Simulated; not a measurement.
# C7H10: one molecule under many settings

How do the results and run time of C7H10 respond when the settings are drawn wide?

Program: an electronic-structure code, Gaussian basis. Level of theory: the settings change from run to run. These are calculated values, not measurements.

1 further run of the same task is left out (it didn't finish). Runs told in other sessions of the task aren't counted.

## (1) The geometry

An earlier PBE0-D4 in a triple-zeta def2 set relaxation fixed the geometry.

SMILES `CCC1C=CC=C1`, 17 atoms, charge 0, spin multiplicity 1.

Atoms are counted from 1 here; the program's logs count them from 0.

Bond lengths: C1–C2 1.518 Å, C1–H8 1.092 Å, C1–H9 1.094 Å, C1–H10 1.092 Å, C2–C3 1.532 Å, C2–H11 1.094 Å, C2–H12 1.095 Å, C3–C4 1.496 Å, C3–C7 1.498 Å, C3–H13 1.103 Å, C4–C5 1.341 Å, C4–H14 1.082 Å, C5–C6 1.460 Å, C5–H15 1.083 Å, C6–C7 1.341 Å, C6–H16 1.083 Å, C7–H17 1.081 Å. Angles: C2–C1–H8 111.0°, C2–C1–H9 111.2°, C2–C1–H10 111.6°, H8–C1–H9 107.7°, H8–C1–H10 107.5°, H9–C1–H10 107.7°, C1–C2–C3 113.5°, C1–C2–H11 110.2°, C1–C2–H12 109.5°, C3–C2–H11 108.4°, C3–C2–H12 108.4°, H11–C2–H12 106.5°, C2–C3–C4 113.8°, C2–C3–C7 115.1°, C2–C3–H13 107.8°, C4–C3–C7 102.6°, C4–C3–H13 108.8°, C7–C3–H13 108.6° and more.

## (2) LC-wPBE/def2-TZVPP

Options: charge -1, multiplicity 2, restricted open-shell orbitals.

Contents of in.yaml:

```yaml
crystal:
  periodic: [false, false, false]
  atoms:
    - {symbol: C, position_ang: [1.914085, -0.946618, 0.972070]}
    - {symbol: C, position_ang: [0.840698, -1.011894, -0.099816]}
    - {symbol: C, position_ang: [0.165524, 0.335972, -0.372395]}
    - {symbol: C, position_ang: [-0.842373, 0.293323, -1.477753]}
    - {symbol: C, position_ang: [-2.019636, 0.757149, -1.034329]}
    - {symbol: C, position_ang: [-1.883761, 1.132633, 0.370387]}
    - {symbol: C, position_ang: [-0.626545, 0.891761, 0.770998]}
    - {symbol: H, position_ang: [2.390700, -1.919927, 1.108546]}
    - {symbol: H, position_ang: [2.695308, -0.228797, 0.706070]}
    - {symbol: H, position_ang: [1.500614, -0.645280, 1.937133]}
    - {symbol: H, position_ang: [0.068471, -1.734706, 0.181482]}
    - {symbol: H, position_ang: [1.279516, -1.373073, -1.035572]}
    - {symbol: H, position_ang: [0.953597, 1.060006, -0.638479]}
    - {symbol: H, position_ang: [-0.621729, -0.070452, -2.472683]}
    - {symbol: H, position_ang: [-2.931701, 0.845246, -1.610692]}
    - {symbol: H, position_ang: [-2.680909, 1.540778, 0.978692]}
    - {symbol: H, position_ang: [-0.221063, 1.073481, 1.756741]}
basis:
  gaussian: {orbitals: def2-TZVPP}
total_charge: -1
magnetization: {spin_polarized: false, initial_magnetization: 1}
hamiltonian: {xc: {name: LC-wPBE}}
```

Started as:

```bash
dft run in.yaml --threads 4 --pin off --events-out ev --progress --plain --max-ram 11315MiB
```

The log of the run:

```text
Functional definition: LC-wPBE
  name "LC-wPBE"
  cite "Vydrov & Scuseria, J. Chem. Phys. 125, 234109 (2006) doi:10.1063/1.2409292"
  cite "Heyd & Scuseria, J. Chem. Phys. 120, 7274 (2004) doi:10.1063/1.1668634"
  cite "Ernzerhof & Perdew, J. Chem. Phys. 109, 3313 (1998) doi:10.1063/1.476928"
  cite "Perdew, Burke & Ernzerhof, Phys. Rev. Lett. 77, 3865 (1996) doi:10.1103/PhysRevLett.77.3865"
  parent pbe
  parameter omega = 0.4/bohr
  exchange = pbe_x_sr(omega) + exact_x_lr(omega)
  correlation = pbe_c
1850 factors; their error is unknown
582 factors; integrals over basis functions are off by at most 1.9e-5 eV
mean field evaluation 1: about -7413.0339 eV, gradient 4.3e1 eV
mean field evaluation 2: about -7413.8230 eV, gradient 3.6e1 eV
mean field evaluation 4: about -7417.6384 eV, gradient 2.3e0 eV
mean field evaluation 8: about -7417.6762 eV, gradient 9.9e-2 eV
mean field evaluation 16: about -7417.6217 eV, gradient 1.6e-3 eV
mean field -7417.62174251 eV, -272.5925711928 hartree, gradient 3.7e-5 eV, S^2 0.750000; 0 other end points of the search recorded, 0 dependent functions left out
reference -7417.62174252 eV, -272.5925711932 hartree; 27, 26 occupied and 330, 331 virtual orbitals, 1850 factors
Total energy: -7417.62174252 eV, -272.5925711932 hartree
```

Run time: 10 s. Hardware: 4 threads of Arm Neoverse V1, shared host; peak memory 1 GiB.

## (3) PBE0/cc-pVTZ

Set apart from the defaults: charge +1, multiplicity 2, restricted open-shell orbitals, atoms shaken by 0.03 Å, finite nuclei, D3(BJ) with three-body dispersion, relativity set to scalar, high accuracy, the search for lower states set to light.

Contents of in.yaml:

```yaml
crystal:
  periodic: [false, false, false]
  atoms:
    - {symbol: C, position_ang: [1.883895, -0.929442, 1.001666]}
    - {symbol: C, position_ang: [0.847447, -1.010380, -0.073503]}
    - {symbol: C, position_ang: [0.128115, 0.309170, -0.380801]}
    - {symbol: C, position_ang: [-0.873073, 0.267763, -1.500453]}
    - {symbol: C, position_ang: [-2.017428, 0.791389, -1.045935]}
    - {symbol: C, position_ang: [-1.852159, 1.110303, 0.346849]}
    - {symbol: C, position_ang: [-0.645511, 0.893967, 0.803393]}
    - {symbol: H, position_ang: [2.435355, -1.947088, 1.102858]}
    - {symbol: H, position_ang: [2.639352, -0.231336, 0.704994]}
    - {symbol: H, position_ang: [1.456390, -0.727697, 1.925745]}
    - {symbol: H, position_ang: [0.058250, -1.777554, 0.191968]}
    - {symbol: H, position_ang: [1.255926, -1.321037, -1.059545]}
    - {symbol: H, position_ang: [0.931641, 1.042707, -0.623396]}
    - {symbol: H, position_ang: [-0.666587, -0.102709, -2.439194]}
    - {symbol: H, position_ang: [-2.950449, 0.803765, -1.606086]}
    - {symbol: H, position_ang: [-2.699184, 1.575853, 1.023468]}
    - {symbol: H, position_ang: [-0.278111, 1.123382, 1.737102]}
basis:
  gaussian: {orbitals: cc-pVTZ, nuclear_model: gaussian}
total_charge: 1
magnetization: {spin_polarized: false, initial_magnetization: 1}
hamiltonian: {xc: {name: PBE0}, dispersion: d3bjatm, pseudopotentials: {relativity: scalar}}
accuracy: high
scf: {lower_state_search: light}
output: {forces: true}
```

Same command.

The log of the run, shortened:

```text
Functional definition: PBE0
  name "PBE0"
  cite "Adamo & Barone, J. Chem. Phys. 110, 6158 (1999) doi:10.1063/1.478522"
  cite "Perdew, Burke & Ernzerhof, Phys. Rev. Lett. 77, 3865 (1996) doi:10.1103/PhysRevLett.77.3865"
  parent pbe
[...]
6370 factors; integrals over basis functions are off by at most 1.4e-8 eV
[...]
mean field -7408.31756192 eV, -272.2506488625 hartree, gradient 2.0e-8 eV, S^2 0.750000; 0 other end points of the search recorded, 0 dependent functions left out
[...]
reference -7408.31756538 eV, -272.2506489896 hartree; 26, 25 occupied and 324, 325 virtual orbitals, 6370 factors
Total energy: -7408.67647870 eV, -272.2638388109 hartree
Relativity: scalar
Atom 0 at     1.883895    -0.929442     1.001666 Å, force     1.599801    -2.588200    -1.574806 eV/Å
Atom 1 at     0.847447    -1.010380    -0.073503 Å, force    -1.423842    -1.343444    -1.032549 eV/Å
[...]
Atom 7 at     2.435355    -1.947088     1.102858 Å, force    -1.030177     1.631293    -0.185175 eV/Å
Atom 8 at     2.639352    -0.231336     0.704994 Å, force     0.515828     0.657698     0.220271 eV/Å
Atom 9 at     1.456390    -0.727697     1.925745 Å, force    -0.572358     0.612600     1.825036 eV/Å
Atom 10 at     0.058250    -1.777554     0.191968 Å, force     0.790662     0.684678    -0.294760 eV/Å
Atom 11 at     1.255926    -1.321037    -1.059545 Å, force     0.051315    -0.086549     0.684783 eV/Å
Atom 12 at     0.931641     1.042707    -0.623396 Å, force    -0.277235    -0.250235    -0.091346 eV/Å
Atom 13 at    -0.666587    -0.102709    -2.439194 Å, force     0.390760    -0.790981    -1.964298 eV/Å
Atom 14 at    -2.950449     0.803765    -1.606086 Å, force     0.133575     0.405476     0.215021 eV/Å
Atom 15 at    -2.699184     1.575853     1.023468 Å, force     1.643286    -1.038824    -1.674014 eV/Å
Atom 16 at    -0.278111     1.123382     1.737102 Å, force     0.864511     0.273060     1.932207 eV/Å
Dipole moment:    -0.487175     0.321261    -0.196556 e Å
```

Wall time 65 s (4 threads of Arm Neoverse V1, shared host); peak memory 4.8 GiB.

Largest force 7.211 eV/Å.

## (4) BLYP/ANO-RCC-VTZP

Options: charge +1, multiplicity 2, D3(BJ) with three-body dispersion.

Contents of in.yaml:

```yaml
crystal:
  periodic: [false, false, false]
  atoms:
    - {symbol: C, position_ang: [1.914085, -0.946618, 0.972070]}
    - {symbol: C, position_ang: [0.840698, -1.011894, -0.099816]}
    - {symbol: C, position_ang: [0.165524, 0.335972, -0.372395]}
    - {symbol: C, position_ang: [-0.842373, 0.293323, -1.477753]}
    - {symbol: C, position_ang: [-2.019636, 0.757149, -1.034329]}
    - {symbol: C, position_ang: [-1.883761, 1.132633, 0.370387]}
    - {symbol: C, position_ang: [-0.626545, 0.891761, 0.770998]}
    - {symbol: H, position_ang: [2.390700, -1.919927, 1.108546]}
    - {symbol: H, position_ang: [2.695308, -0.228797, 0.706070]}
    - {symbol: H, position_ang: [1.500614, -0.645280, 1.937133]}
    - {symbol: H, position_ang: [0.068471, -1.734706, 0.181482]}
    - {symbol: H, position_ang: [1.279516, -1.373073, -1.035572]}
    - {symbol: H, position_ang: [0.953597, 1.060006, -0.638479]}
    - {symbol: H, position_ang: [-0.621729, -0.070452, -2.472683]}
    - {symbol: H, position_ang: [-2.931701, 0.845246, -1.610692]}
    - {symbol: H, position_ang: [-2.680909, 1.540778, 0.978692]}
    - {symbol: H, position_ang: [-0.221063, 1.073481, 1.756741]}
basis:
  gaussian: {orbitals: ANO-RCC-VTZP}
total_charge: 1
magnetization: {spin_polarized: true, initial_magnetization: 1}
hamiltonian: {xc: {name: BLYP}, dispersion: d3bjatm}
output: {forces: true}
```

Launched as before.

The log of the run, shortened:

```text
Functional definition: BLYP
  name "BLYP"
  cite "Becke, Phys. Rev. A 38, 3098 (1988) doi:10.1103/PhysRevA.38.3098"
  cite "Lee, Yang & Parr, Phys. Rev. B 37, 785 (1988) doi:10.1103/PhysRevB.37.785"
[...]
2051 factors; their error is unknown
[...]
mean field -7415.14470446 eV, -272.5015417234 hartree, gradient 2.7e-5 eV, S^2 0.754621; 3 other end points of the search recorded, 0 dependent functions left out
[...]
reference -7415.14514806 eV, -272.5015580254 hartree; 26, 25 occupied and 324, 325 virtual orbitals, 2051 factors
Total energy: -7416.01099477 eV, -272.5333773050 hartree
Relativity: scalar
Atom 0 at     1.914085    -0.946618     0.972070 Å, force     0.321260     0.143138     0.316269 eV/Å
Atom 1 at     0.840698    -1.011894    -0.099816 Å, force    -0.001938    -0.686380    -0.096470 eV/Å
[...]
Atom 7 at     2.390700    -1.919927     1.108546 Å, force    -0.026091    -0.067738    -0.022633 eV/Å
Atom 8 at     2.695308    -0.228797     0.706070 Å, force     0.081775     0.049400    -0.032203 eV/Å
Atom 9 at     1.500614    -0.645280     1.937133 Å, force    -0.002033    -0.014404     0.142767 eV/Å
Atom 10 at     0.068471    -1.734706     0.181482 Å, force    -0.075887    -0.099136     0.002011 eV/Å
Atom 11 at     1.279516    -1.373073    -1.035572 Å, force    -0.000205     0.016266    -0.115091 eV/Å
Atom 12 at     0.953597     1.060006    -0.638479 Å, force     0.146564     0.028512    -0.017489 eV/Å
Atom 13 at    -0.621729    -0.070452    -2.472683 Å, force     0.021375    -0.054300    -0.128767 eV/Å
Atom 14 at    -2.931701     0.845246    -1.610692 Å, force    -0.117642     0.051661    -0.011693 eV/Å
Atom 15 at    -2.680909     1.540778     0.978692 Å, force    -0.114997     0.056540     0.003254 eV/Å
Atom 16 at    -0.221063     1.073481     1.756741 Å, force     0.048588    -0.021720     0.132728 eV/Å
Dipole moment:    -0.465616     0.308524    -0.182269 e Å
```

It took 25 s on 4 threads of Arm Neoverse V1, shared host; peak memory 1.4 GiB.

Largest force 3.322 eV/Å, ⟨S²⟩ 0.755.

## (5) r2SCAN/aug-cc-pVTZ

Options: charge +1, multiplicity 2, restricted open-shell orbitals, a point charge of 1.00 e beside it, D3(BJ) with three-body dispersion, relativity set to none.

in.yaml: that of step 4 with these lines changed.

```diff
@@ -21,6 +21,5 @@
 basis:
-  gaussian: {orbitals: ANO-RCC-VTZP}
+  gaussian: {orbitals: aug-cc-pVTZ, point_charges: [{charge: 1.00, position_ang: [6.299, -0.621, 0.177]}]}
 total_charge: 1
-magnetization: {spin_polarized: true, initial_magnetization: 1}
-hamiltonian: {xc: {name: BLYP}, dispersion: d3bjatm}
-output: {forces: true}
+magnetization: {spin_polarized: false, initial_magnetization: 1}
+hamiltonian: {xc: {name: r2SCAN}, dispersion: d3bjatm, pseudopotentials: {relativity: none}}
```

Launched as before.

The log of the run:

```text
Functional definition: r2SCAN
  name "r2SCAN"
  cite "Furness, Kaplan, Ning, Perdew & Sun, J. Phys. Chem. Lett. 11, 8208 (2020) doi:10.1021/acs.jpclett.0c02405"
  cite "Furness, Kaplan, Ning, Perdew & Sun, J. Phys. Chem. Lett. 11, 9248 (2020) doi:10.1021/acs.jpclett.0c03077"
  parent r2scan
  parameter k0 = 0.174
  parameter k1 = 0.065
  parameter a1 = 4.9479
  exchange = r2scan_x(k0 = k0, k1 = k1, a1 = a1)
  correlation = r2scan_c
2019 factors; their error is unknown
mean field evaluation 1: about -7384.7360 eV, gradient 1.0e2 eV
mean field evaluation 2: about -7322.0589 eV, gradient 1.6e2 eV
mean field evaluation 4: about -7408.5865 eV, gradient 1.4e1 eV
mean field evaluation 8: about -7409.0852 eV, gradient 6.1e-1 eV
mean field evaluation 16: about -7409.0355 eV, gradient 1.3e-3 eV
mean field -7409.03546686 eV, -272.2770313824 hartree, gradient 5.7e-5 eV, S^2 0.750000; 1 other end points of the search recorded, 0 dependent functions left out
reference -7409.03549020 eV, -272.2770322403 hartree; 26, 25 occupied and 526, 527 virtual orbitals, 2019 factors
Total energy: -7409.15662474 eV, -272.2814838525 hartree
```

It took 46 s on 4 threads of Arm Neoverse V1, shared host; peak memory 1.7 GiB.

[end of part 1 of 2]
